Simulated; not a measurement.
# BN: elastic constants, part 3 of 4

Aim: the elastic tensor from the stress of slightly strained cells, and the moduli that follow. Runs: cell and atoms relaxed (PAW); elastic constants (PAW); in-plane strain -0.02, out-of-plane length and atoms relaxed (PAW); in-plane strain -0.01, out-of-plane length and atoms relaxed (PAW); in-plane strain -0.005, out-of-plane length and atoms relaxed (PAW); in-plane strain +0.005, out-of-plane length and atoms relaxed (PAW); in-plane strain +0.01, out-of-plane length and atoms relaxed (PAW); in-plane strain +0.02, out-of-plane length and atoms relaxed (PAW).

DFT PBEsol. Earlier steps stand in the parts before.

**5. In-plane strain -0.02, out-of-plane length and atoms relaxed, PAW**

The COD entry's cell or inner coordinates are ideal or old and differ from later refinements, so a difference from it is no clean test against experiment.

File input.yaml:

```yaml
crystal:
  lattice:
    - [2.45426532076, 0.0, 0.0]
    - [-1.22713266038, 2.12545611541, 0.0]
    - [0.0, 0.0, 7.10005460226]
  atoms:
    - { symbol: B, position: [0.333333333333, 0.666666666667, 0.25] }
    - { symbol: B, position: [0.666666666667, 0.333333333333, 0.75] }
    - { symbol: "N", position: [0.333333333333, 0.666666666667, 0.75] }
    - { symbol: "N", position: [0.666666666667, 0.333333333333, 0.25] }
kpoints:
  mp_grid: { grid: [10, 10, 4] }
scf:
  occupations: { method: fixed }
hamiltonian:
  xc: pbesol
  pseudopotentials: { kind: paw }
relax:
  f_tol: 0.002
  max_steps: 80
  cell: { fix: [a, b, gamma] }
output:
  forces: true
  stress: true
  write_density: true
  write_potential: true
  elf: true
  volumetric_format: npy
```

Launch:

```bash
> dft run input.yaml --threads 1 --pin off --max-ram 3072MiB --backend cpu --events-out ev --progress --plain --runs-dir out
```

Standard output, shortened:

```text
[...]
Pseudopotentials: kind: paw
Pseudopotential: B, paw, valence charge 3, recommended cutoff 420 eV (normal), B.paw
Pseudopotential: N, paw, valence charge 5, recommended cutoff 420 eV (normal), N.paw
Functional definition: PBEsol
[...]
Crystal: 4 atoms, lattice volume = 37.037 Å³
Basis set: ecut = 420 eV, 689 PW (Γ), exchange–correlation on 36×36×96 points (8 copies of the dense FFT grid, shifted against one another)
[...]
  cell:  # Å, volume = 37.0370 Å³
    - [2.4542653207627, 0.0, 0.0]
    - [-1.22713266038135, 2.125456115407662, 0.0]
    - [0.0, 0.0, 7.10005460226]
  atoms:
    - { symbol: B, position: [0.3333333333333334, 0.6666666666666669, 0.25] }
    - { symbol: B, position: [0.6666666666666667, 0.3333333333333334, 0.75] }
    - { symbol: N, position: [0.3333333333333334, 0.6666666666666669, 0.75] }
    - { symbol: N, position: [0.6666666666666667, 0.3333333333333334, 0.25] }
```

Wall time 2.2 s (1 thread of Intel Xeon Platinum 8375C at 2.90GHz (Ice Lake), shared host); peak memory 0.34 GiB.

The steps of the relaxation:

```csv
step,energy from step 1 (eV/cell),largest force component (eV/Å),pressure (GPa),volume (Å³)
1,0.0000,0.0000,14.87,37.04
2,0.0000,0.0000,14.87,37.04
```

Step 1 is the start. Step 2 repeats the geometry before on a plane-wave basis chosen anew for that cell, so the energy can jump there without any move; the table keeps such jumps.

| input's cell | before | after | change |
| --- | --- | --- | --- |
| a (Å) | 2.454 | 2.454 | +0.0 % |
| b (Å) | 2.454 | 2.454 | -0.0 % |
| c (Å) | 7.100 | 7.100 | +0.0 % |
| volume (Å³/atom) | 9.26 | 9.26 | +0.0 % |

**6. In-plane strain -0.01, out-of-plane length and atoms relaxed, PAW**

input.yaml, as its differences from that of step 5:

```diff
@@ -2,5 +2,5 @@
   lattice:
-    - [2.45426532076, 0.0, 0.0]
-    - [-1.22713266038, 2.12545611541, 0.0]
-    - [0.0, 0.0, 7.10005460226]
+    - [2.47930884444, 0.0, 0.0]
+    - [-1.23965442222, 2.14714444312, 0.0]
+    - [0.0, 0.0, 7.05795941688]
   atoms:
@@ -24,5 +24 @@
   stress: true
-  write_density: true
-  write_potential: true
-  elf: true
-  volumetric_format: npy
```

Launch:

```bash
> dft run input.yaml --threads 1 --pin off --max-ram 3072MiB --backend cpu --events-out ev --progress --plain --runs-dir out
```

Standard output, shortened:

```text
[...]
[... 4 set-up lines as earlier in the session ...]
[...]
Crystal: 4 atoms, lattice volume = 37.573 Å³
Basis set: ecut = 420 eV, 701 PW (Γ), exchange–correlation on 36×36×96 points (8 copies of the dense FFT grid, shifted against one another)
[...]
  cell:  # Å, volume = 37.5726 Å³
    - [2.479308844444341, 0.0, 0.0]
    - [-1.2396544222221706, 2.1471444431162405, 0.0]
    - [0.0, 0.0, 7.05795941688]
  atoms:
    - { symbol: B, position: [0.33333333333333337, 0.6666666666666667, 0.24999999999999997] }
    - { symbol: B, position: [0.6666666666666667, 0.33333333333333337, 0.7499999999999999] }
    - { symbol: N, position: [0.33333333333333337, 0.6666666666666667, 0.7499999999999999] }
    - { symbol: N, position: [0.6666666666666667, 0.33333333333333337, 0.24999999999999997] }
```

Run time: 2 s. Hardware: 1 thread of Intel Xeon Platinum 8375C at 2.90GHz (Ice Lake), shared host; peak memory 0.34 GiB.

Relaxation path:

```csv
step,energy from step 1 (eV/cell),largest force component (eV/Å),pressure (GPa),volume (Å³)
1,0.0000,0.0000,7.12,37.57
2,0.0000,0.0000,7.12,37.57
```

Step 1 is the start. Step 2 repeats the geometry before on a plane-wave basis chosen anew for that cell, so the energy can jump there without any move; the table keeps such jumps.

| input's cell | before | after | change |
| --- | --- | --- | --- |
| a (Å) | 2.479 | 2.479 | +0.0 % |
| b (Å) | 2.479 | 2.479 | -0.0 % |
| c (Å) | 7.058 | 7.058 | +0.0 % |
| volume (Å³/atom) | 9.39 | 9.39 | -0.0 % |

**7. In-plane strain -0.005, out-of-plane length and atoms relaxed, PAW**

input.yaml, as its differences from that of step 6:

```diff
@@ -2,5 +2,5 @@
   lattice:
-    - [2.47930884444, 0.0, 0.0]
-    - [-1.23965442222, 2.14714444312, 0.0]
-    - [0.0, 0.0, 7.05795941688]
+    - [2.49183060628, 0.0, 0.0]
+    - [-1.24591530314, 2.15798860697, 0.0]
+    - [0.0, 0.0, 7.03691182418]
   atoms:
```

Launch:

```bash
> dft run input.yaml --threads 1 --pin off --max-ram 3072MiB --backend cpu --events-out ev --progress --plain --runs-dir out
```

Standard output, shortened:

```text
[...]
[... 4 set-up lines as earlier in the session ...]
[...]
Crystal: 4 atoms, lattice volume = 37.840 Å³
Basis set: ecut = 420 eV, 713 PW (Γ), exchange–correlation on 36×36×96 points (8 copies of the dense FFT grid, shifted against one another)
[...]
  cell:  # Å, volume = 37.8399 Å³
    - [2.4918306062822753, 0.0, 0.0]
    - [-1.2459153031411376, 2.1579886069680296, 0.0]
    - [0.0, 0.0, 7.03691182418]
  atoms:
    - { symbol: B, position: [0.33333333333333337, 0.6666666666666667, 0.25] }
    - { symbol: B, position: [0.6666666666666667, 0.33333333333333337, 0.75] }
    - { symbol: N, position: [0.33333333333333337, 0.6666666666666667, 0.75] }
    - { symbol: N, position: [0.6666666666666667, 0.33333333333333337, 0.25] }
```

It took 2.3 s on 1 thread of Intel Xeon Platinum 8375C at 2.90GHz (Ice Lake), shared host; peak memory 0.34 GiB.

The steps of the relaxation:

```csv
step,energy from step 1 (eV/cell),largest force component (eV/Å),pressure (GPa),volume (Å³)
1,0.0000,0.0000,3.49,37.84
2,0.0000,0.0000,3.49,37.84
```

Step 1 is the start. Step 2 repeats the geometry before on a plane-wave basis chosen anew for that cell, so the energy can jump there without any move; the table keeps such jumps.

| input's cell | before | after | change |
| --- | --- | --- | --- |
| a (Å) | 2.492 | 2.492 | +0.0 % |
| b (Å) | 2.492 | 2.492 | -0.0 % |
| c (Å) | 7.037 | 7.037 | +0.0 % |
| volume (Å³/atom) | 9.46 | 9.46 | +0.0 % |

**8. In-plane strain +0.005, out-of-plane length and atoms relaxed, PAW**

input.yaml, as its differences from that of step 7:

```diff
@@ -2,5 +2,5 @@
   lattice:
-    - [2.49183060628, 0.0, 0.0]
-    - [-1.24591530314, 2.15798860697, 0.0]
-    - [0.0, 0.0, 7.03691182418]
+    - [2.51687412997, 0.0, 0.0]
+    - [-1.25843706498, 2.17967693468, 0.0]
+    - [0.0, 0.0, 6.99481663879]
   atoms:
```

Launch:

```bash
> dft run input.yaml --threads 1 --pin off --max-ram 3072MiB --backend cpu --events-out ev --progress --plain --runs-dir out
```

Standard output, shortened:

```text
[...]
[... 4 set-up lines as earlier in the session ...]
[...]
Crystal: 4 atoms, lattice volume = 38.373 Å³
Basis set: ecut = 420 eV, 761 PW (Γ), exchange–correlation on 36×36×96 points (8 copies of the dense FFT grid, shifted against one another)
[...]
  cell:  # Å, volume = 38.3734 Å³
    - [2.516874129968916, -2.8867020931608548e-12, 0.0]
    - [-1.258437064981958, 2.179676934682382, 0.0]
    - [0.0, 0.0, 6.99481663879]
  atoms:
    - { symbol: B, position: [0.3333333333333333, 0.6666666666666667, 0.24999999999999997] }
    - { symbol: B, position: [0.6666666666666667, 0.33333333333333337, 0.75] }
    - { symbol: N, position: [0.3333333333333333, 0.6666666666666667, 0.75] }
    - { symbol: N, position: [0.6666666666666667, 0.33333333333333337, 0.24999999999999997] }
```

It took 2 s on 1 thread of Intel Xeon Platinum 8375C at 2.90GHz (Ice Lake), shared host; peak memory 0.34 GiB.

Relaxation path:

```csv
step,energy from step 1 (eV/cell),largest force component (eV/Å),pressure (GPa),volume (Å³)
1,0.0000,0.0000,-3.33,38.37
2,0.0000,0.0000,-3.33,38.37
```

Step 1 is the start. Step 2 repeats the geometry before on a plane-wave basis chosen anew for that cell, so the energy can jump there without any move; the table keeps such jumps.

| input's cell | before | after | change |
| --- | --- | --- | --- |
| a (Å) | 2.517 | 2.517 | -0.0 % |
| b (Å) | 2.517 | 2.517 | +0.0 % |
| c (Å) | 6.995 | 6.995 | +0.0 % |
| volume (Å³/atom) | 9.59 | 9.59 | +0.0 % |

**9. In-plane strain +0.01, out-of-plane length and atoms relaxed, PAW**

input.yaml, as its differences from that of step 8:

```diff
@@ -2,5 +2,5 @@
   lattice:
-    - [2.51687412997, 0.0, 0.0]
-    - [-1.25843706498, 2.17967693468, 0.0]
-    - [0.0, 0.0, 6.99481663879]
+    - [2.52939589181, 0.0, 0.0]
+    - [-1.2646979459, 2.19052109853, 0.0]
+    - [0.0, 0.0, 6.9737690461]
   atoms:
```

Launch:

```bash
> dft run input.yaml --threads 1 --pin off --max-ram 3072MiB --backend cpu --events-out ev --progress --plain --runs-dir out
```

Standard output:

```text
[... 7 set-up lines as earlier in the session ...]
Crystal: 4 atoms, lattice volume = 38.640 Å³
Basis set: ecut = 420 eV, 785 PW (Γ), exchange–correlation on 36×36×96 points (8 copies of the dense FFT grid, shifted against one another)
Bands: 12, of which v1, the nominal top of the filled ones, is band 8 counted from 1 (7 counted from 0)
[... 2 set-up lines as earlier in the session ...]
k-points: 42 of 400
[... 10 set-up lines as earlier in the session ...]
SCF iter   1: F=—  HF=-1067.541701 eV  |F-HF|=—  |Δ(HF+E_count)|=         —  Δρ=8.84e-3  dr2=2.63e-2  ethr=1.77e-3  ⟨swp⟩=5.0  Hψ=2599  notcnv=0  defer=74
preconditioner: auto → none  [insulator: Δε(μ)=4.088 eV  Ē_g=15.357 eV  n_scr=4 (ndim 8)  ℏωp=23.9 eV  f_vac=0.046  ε∞_Penn≈3.4]
SCF iter   2: F=—  HF=-1067.535557 eV  |F-HF|=—  |Δ(HF+E_count)|=   6.14e-3  Δρ=3.24e-3  dr2=2.88e-3  ethr=1.64e-4  ⟨swp⟩=2.5  Hψ=1195  notcnv=0  defer=84
SCF iter   3: F=—  HF=-1067.534844 eV  |F-HF|=—  |Δ(HF+E_count)|=   7.14e-4  Δρ=9.33e-4  dr2=1.83e-4  ethr=1.80e-5  ⟨swp⟩=2.1  Hψ=857  notcnv=0  defer=84
SCF iter   4: F=—  HF=-1067.534923 eV  |F-HF|=—  |Δ(HF+E_count)|=   7.98e-5  Δρ=1.29e-4  dr2=2.79e-6  ethr=1.15e-6  ⟨swp⟩=2.7  Hψ=904  notcnv=0  defer=84
SCF iter   5: F=—  HF=-1067.534952 eV  |F-HF|=—  |Δ(HF+E_count)|=   2.83e-5  Δρ=1.42e-5  dr2=2.57e-8  ethr=1.74e-8  ⟨swp⟩=2.7  Hψ=802  notcnv=0  defer=8
SCF iter   6: F=-1067.534952 eV  HF=-1067.534952 eV  |F-HF|=7.57e-10  |Δ(HF+E_count)|=   8.10e-8  Δρ=1.05e-6  dr2=2.73e-10  ethr=1.61e-10  ⟨swp⟩=2.0  Hψ=1791  notcnv=0
SCF 1 converged in 6 iterations: F = -1067.534952 eV  dr2 = 2.73e-10
relax step   1: F+E_penalty+E_count = -1067.53495182 eV  Δ(F+E_penalty+E_count) = +0.000e0 eV  max|allowed force component| = 5.921e-16 eV/Å  Δτ_max = 0.0000 Å  P = -6.529 GPa  Ω = 38.640 Å³  fix = [a, b, gamma]  reactions: a -9.826, b -9.826 GPa  (6 SCF iters, dr2 threshold 1.00e-7 eV, accepted)
Crystal: 4 atoms, lattice volume = 38.693 Å³
[... 2 set-up lines as earlier in the session ...]
iter 1 solved again at ethr=1.11e-7 eV; its pass at ethr=3.10e-3 eV (dr2=1.78e-5 eV) is discarded
SCF iter   1: F=—  HF=-1067.534733 eV  |F-HF|=—  |Δ(HF+E_count)|=         —  Δρ=1.51e-4  dr2=1.26e-5  ethr=1.11e-7  ⟨swp⟩=2.2  Hψ=2916  notcnv=0  defer=7
automatic band count: iteration 1 solves 11 bands in place of 12: the levels show a gap, and the empty bands left out lie too high to hold charge; the band table lists the bands solved (type scf.n_extra_bands for more)
preconditioner: auto → none  [insulator: Δε(μ)=4.198 eV  Ē_g=14.558 eV  n_scr=4 (ndim 8)  ℏωp=23.9 eV  f_vac=0.035  ε∞_Penn≈3.7]
SCF iter   2: F=—  HF=-1067.534756 eV  |F-HF|=—  |Δ(HF+E_count)|=   2.25e-5  Δρ=8.29e-5  dr2=1.80e-6  ethr=7.85e-8  ⟨swp⟩=2.0  Hψ=744  notcnv=0
SCF iter   3: F=—  HF=-1067.534754 eV  |F-HF|=—  |Δ(HF+E_count)|=   1.75e-6  Δρ=2.88e-5  dr2=3.17e-7  ethr=1.13e-8  ⟨swp⟩=2.3  Hψ=770  notcnv=0
SCF iter   4: F=-1067.534754 eV  HF=-1067.534754 eV  |F-HF|=8.31e-9  |Δ(HF+E_count)|=   1.01e-7  Δρ=6.72e-6  dr2=8.64e-9  ethr=6.80e-11  ⟨swp⟩=3.0  Hψ=2097  notcnv=0
SCF 2 converged in 4 iterations: F = -1067.534754 eV  dr2 = 8.64e-9
relax step   2: F+E_penalty+E_count = -1067.53475404 eV  Δ(F+E_penalty+E_count) = +1.978e-4 eV  max|allowed force component| = 5.921e-16 eV/Å  Δτ_max = 0.0000 Å  P = -6.535 GPa  Ω = 38.693 Å³  energy of the carried Pulay correction = -2.147e-4 eV  fix = [a, b, gamma]  reactions: a -9.820, b -9.820 GPa  (4 SCF iters, dr2 threshold 1.09e-8 eV, accepted)
Crystal: 4 atoms, lattice volume = 38.751 Å³
iter 1 solved again at ethr=1.29e-7 eV; its pass at ethr=3.10e-3 eV (dr2=2.06e-5 eV) is discarded
SCF iter   1: F=—  HF=-1067.534510 eV  |F-HF|=—  |Δ(HF+E_count)|=         —  Δρ=1.65e-4  dr2=1.48e-5  ethr=1.29e-7  ⟨swp⟩=2.2  Hψ=2923  notcnv=0  defer=9
automatic band count: iteration 1 solves 11 bands in place of 12: the levels show a gap, and the empty bands left out lie too high to hold charge; the band table lists the bands solved (type scf.n_extra_bands for more)
preconditioner: auto → none  [insulator: Δε(μ)=4.202 eV  Ē_g=14.555 eV  n_scr=4 (ndim 8)  ℏωp=23.9 eV  f_vac=0.035  ε∞_Penn≈3.7]
SCF iter   2: F=—  HF=-1067.534531 eV  |F-HF|=—  |Δ(HF+E_count)|=   2.18e-5  Δρ=9.14e-5  dr2=2.16e-6  ethr=9.23e-8  ⟨swp⟩=2.0  Hψ=740  notcnv=0
SCF iter   3: F=—  HF=-1067.534530 eV  |F-HF|=—  |Δ(HF+E_count)|=   1.21e-6  Δρ=3.23e-5  dr2=3.90e-7  ethr=1.35e-8  ⟨swp⟩=2.4  Hψ=773  notcnv=0
SCF iter   4: F=—  HF=-1067.534529 eV  |F-HF|=—  |Δ(HF+E_count)|=   1.42e-6  Δρ=7.28e-6  dr2=1.01e-8  ethr=2.44e-9  ⟨swp⟩=2.9  Hψ=826  notcnv=0
SCF iter   5: F=—  HF=-1067.534529 eV  |F-HF|=—  |Δ(HF+E_count)|=   1.17e-8  Δρ=7.35e-7  dr2=1.66e-10  ethr=6.32e-11  ⟨swp⟩=2.5  Hψ=773  notcnv=0
SCF iter   6: F=-1067.534529 eV  HF=-1067.534529 eV  |F-HF|=6.82e-13  |Δ(HF+E_count)|=  5.91e-12  Δρ=1.16e-7  dr2=3.13e-12  ethr=1.00e-12  ⟨swp⟩=4.7  Hψ=1706  notcnv=0
SCF 3 converged in 6 iterations: F = -1067.534529 eV  dr2 = 3.13e-12
relax step   3: F+E_penalty+E_count = -1067.53452875 eV  Δ(F+E_penalty+E_count) = +2.253e-4 eV  max|allowed force component| = 4.441e-16 eV/Å  Δτ_max = 0.0000 Å  P = -6.541 GPa  Ω = 38.751 Å³  energy of the carried Pulay correction = -4.467e-4 eV  fix = [a, b, gamma]  reactions: a -9.812, b -9.812 GPa  (6 SCF iters, accepted)
[... 1 set-up line as earlier in the session ...]
iter 1 solved again at ethr=1.11e-7 eV; its pass at ethr=3.10e-3 eV (dr2=1.77e-5 eV) is discarded
SCF iter   1: F=—  HF=-1067.534952 eV  |F-HF|=—  |Δ(HF+E_count)|=         —  Δρ=2.34e-5  dr2=2.47e-8  ethr=1.11e-7  ⟨swp⟩=3.1  Hψ=3879  notcnv=0  defer=84
preconditioner: auto → none  [insulator: Δε(μ)=4.203 eV  Ē_g=15.406 eV  n_scr=4 (ndim 8)  ℏωp=23.9 eV  f_vac=0.035  ε∞_Penn≈3.4]
SCF iter   2: F=—  HF=-1067.534974 eV  |F-HF|=—  |Δ(HF+E_count)|=   2.21e-5  Δρ=1.12e-5  dr2=5.03e-9  ethr=1.54e-10  ⟨swp⟩=2.0  Hψ=840  notcnv=0  defer=43
SCF iter   3: F=—  HF=-1067.534974 eV  |F-HF|=—  |Δ(HF+E_count)|=   7.23e-8  Δρ=2.56e-6  dr2=1.02e-9  ethr=3.14e-11  ⟨swp⟩=2.7  Hψ=829  notcnv=0  defer=43
SCF iter   4: F=-1067.534974 eV  HF=-1067.534974 eV  |F-HF|=3.68e-11  |Δ(HF+E_count)|=   2.02e-9  Δρ=4.67e-7  dr2=3.23e-11  ethr=1.00e-12  ⟨swp⟩=3.2  Hψ=2141  notcnv=0
SCF 4 converged in 4 iterations: F = -1067.534974 eV  dr2 = 3.23e-11
relax step   4: F+E_penalty+E_count = -1067.53497443 eV  Δ(F+E_penalty+E_count) = -4.457e-4 eV  max|allowed force component| = 4.996e-16 eV/Å  Δτ_max = 0.0000 Å  P = -6.523 GPa  Ω = 38.751 Å³  fix = [a, b, gamma]  reactions: a -9.802, b -9.802 GPa  stress off target by 3.42e-2 GPa on what of the cell is left free  SCF on the basis re-selected at this cell (its energy is not comparable with the rows above)  (4 SCF iters)
basis re-selected at this cell: Δ(F+E_penalty+E_count) = -4.457e-4 eV, ΔP = +0.018 GPa vs the last step (what re-selecting the basis moved, of the pressure what is left beyond the Pulay correction that the steps carried, after the strain that the cell walked since its last selection, with what the two solves' SCF thresholds leave and, on support functions, any second-order correction that the steps lacked; it is no measure of the basis error at this ecutwfc). This SCF's stress stands 3.42e-2 GPa from its target on what of the cell is left free (relax.cell.stress_tol is 5.00e-2 GPa) and its largest allowed force component is 5.00e-16 eV/Å (relax.f_tol is 2.00e-3 eV/Å): within both
SCF converged after 4 iterations
Free energy (F): -1067.534974 eV
Harris-Foulkes:  -1067.534974 eV  (|F-HF|=3.68e-11)
Internal energy: -1067.534974 eV  (E = F + TS)
E sigma→0 (E₀):  -1067.534974 eV
Fermi energy:    3.969599 eV
--- Per-component energies (eV) ---
  E_band       = -49.258954
  E_kinetic    = 362.383806
  E_local      = -737.705154  (includes V_loc(G=0)·N_el)
  E_nonlocal   = 115.325506
  E_hartree    = 241.263816
  E_xc         = -181.602019
  E_vxc        = -226.255256  (∫ρ·V_xc dr)
  E_paw        = -397.488845  (= ΣΔE_a)
  E_vpaw       = -45.535785  (= ΣTr[D̂ρ^β])
  E_aug_tail   = 0.000196  (compensation charges beyond the density's cutoff)
  E_ewald      = -469.797900
  E_core_change = 0.085620  (= ΣΔE_core)
  E_smearing   = -0.000000  (= −TS)
  E_closure    = -0.000000  (closes the sum)
  Σ components = -1067.534974   (vs F -1067.534974, Δ=0.00e0)
--- Forces (eV/Å), atoms counted from 1 ---
  atom   1  B      0.00000000    -0.00000000    -0.00000000
  atom   2  B      0.00000000     0.00000000     0.00000000
  atom   3  N      0.00000000    -0.00000000    -0.00000000
  atom   4  N     -0.00000000     0.00000000     0.00000000
  max |Σ_I F_I| component: 1.76e-16 eV/Å
--- Stress (GPa, compression-positive) ---
       -9.801548      -0.000000       0.000000
       -0.000000      -9.801548      -0.000000
        0.000000      -0.000000       0.034234
  P = ⅓ Tr σ = -6.5230 GPa (-65.230 kbar)
--- Relaxed structure (3 steps of the walk, 3 accepted, 1 SCFs on fresh bases) ---
  F+E_penalty+E_count = -1067.53497443 eV   max|allowed force component| = 4.996e-16 eV/Å   (the final SCF, on the basis selected at the relaxed cell)
  cell:  # Å, volume = 38.7514 Å³
    - [2.52939589180685, -2.886704110397636e-12, -3.098026662442552e-33]
    - [-1.264697945900925, 2.1905210985341714, 1.5282151157819597e-33]
    - [-8.541534566619889e-33, -6.621344625286735e-35, 6.993968994162665]
  atoms:
    - { symbol: B, position: [0.33333333333333337, 0.6666666666666667, 0.25000000000000006] }
    - { symbol: B, position: [0.6666666666666669, 0.33333333333333337, 0.7500000000000001] }
    - { symbol: N, position: [0.33333333333333337, 0.6666666666666667, 0.7500000000000001] }
    - { symbol: N, position: [0.6666666666666669, 0.33333333333333337, 0.25000000000000006] }
```

Wall time 3.8 s (1 thread of Intel Xeon Platinum 8375C at 2.90GHz (Ice Lake), shared host); peak memory 0.34 GiB.

The steps of the relaxation:

```csv
step,energy from step 1 (eV/cell),largest force component (eV/Å),pressure (GPa),volume (Å³)
1,0.0000,0.0000,-6.53,38.64
2,0.0002,0.0000,-6.53,38.69
3,0.0004,0.0000,-6.54,38.75
4,0.0000,0.0000,-6.52,38.75
```

Step 1 is the start. Step 4 repeats the geometry before on a plane-wave basis chosen anew for that cell, so the energy can jump there without any move; the table keeps such jumps.

| input's cell | before | after | change |
| --- | --- | --- | --- |
| a (Å) | 2.529 | 2.529 | -0.0 % |
| b (Å) | 2.529 | 2.529 | +0.0 % |
| c (Å) | 6.974 | 6.994 | +0.3 % |
| volume (Å³/atom) | 9.66 | 9.69 | +0.3 % |

(Part 3 of 4 ends here.)
